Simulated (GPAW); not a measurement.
GaGe3:

```xyz
4
Lattice="4.2785 0.0000 0.0000 0.0000 4.2785 0.0000 0.0000 0.0000 4.2785" Properties=species:S:1:pos:R:3 pbc="T T T"
Ge    2.1392    2.1392    0.0000
Ge    2.1392    0.0000    2.1392
Ge    0.0000    2.1392    2.1392
Ga    0.0000    0.0000    0.0000
```

The cell comes from a database or a generator and needn't be the stable form of this composition.

* Program: GPAW 26.7.0
* Task: relaxation of cell and atoms
* Functional: PBEsol
* Dispersion: D3(BJ)
* Potentials or basis: PAW data sets generated in the run's folder for this functional
* Cutoff: 600 eV
* Basis: pw
* k mesh: 6 × 6 × 6
* Occupations: fermi-dirac, width 0.05 eV
* Spin: no spin polarisation

At the start: pressure -6.3 GPa; volume 19.58 Å³/atom.

How do energy, volume and symmetry change on relaxing?

Over 4 steps the energy falls by 41.5 meV/atom and the volume is 17.66 Å³/atom (-9.8 %); space group Pm-3m (No. 221, to 0.05 Å).

The path:
```
step  energy change (eV)  largest force (eV/Å)  pressure (GPa)  volume (Å³)
   1              0.0000                0.0000           -6.28        78.32
   2             -0.0242                0.0000           -5.90        77.68
   3             -0.1609                0.0000            1.29        69.35
   4             -0.1658                0.0000           -0.16        70.65
```

Final structure:
```xyz
4
Lattice="4.1340 0.0000 0.0000 0.0000 4.1340 0.0000 0.0000 0.0000 4.1340" Properties=species:S:1:pos:R:3 pbc="T T T"
Ge    2.0670    2.0670    0.0000
Ge    2.0670    0.0000    2.0670
Ge    0.0000    2.0670    2.0670
Ga    0.0000    0.0000    0.0000
```

Caveat: the real-space grid changes only in steps as the cell moves; pairwise dispersion overbinds metals, which lowers pressure and volume.

Timing: the PBEsol+D3(BJ) cell relaxation behind this (4 atoms in its input) took 65 s of wall time on one thread of Arm Neoverse V1. The host was shared, so the time is rough.
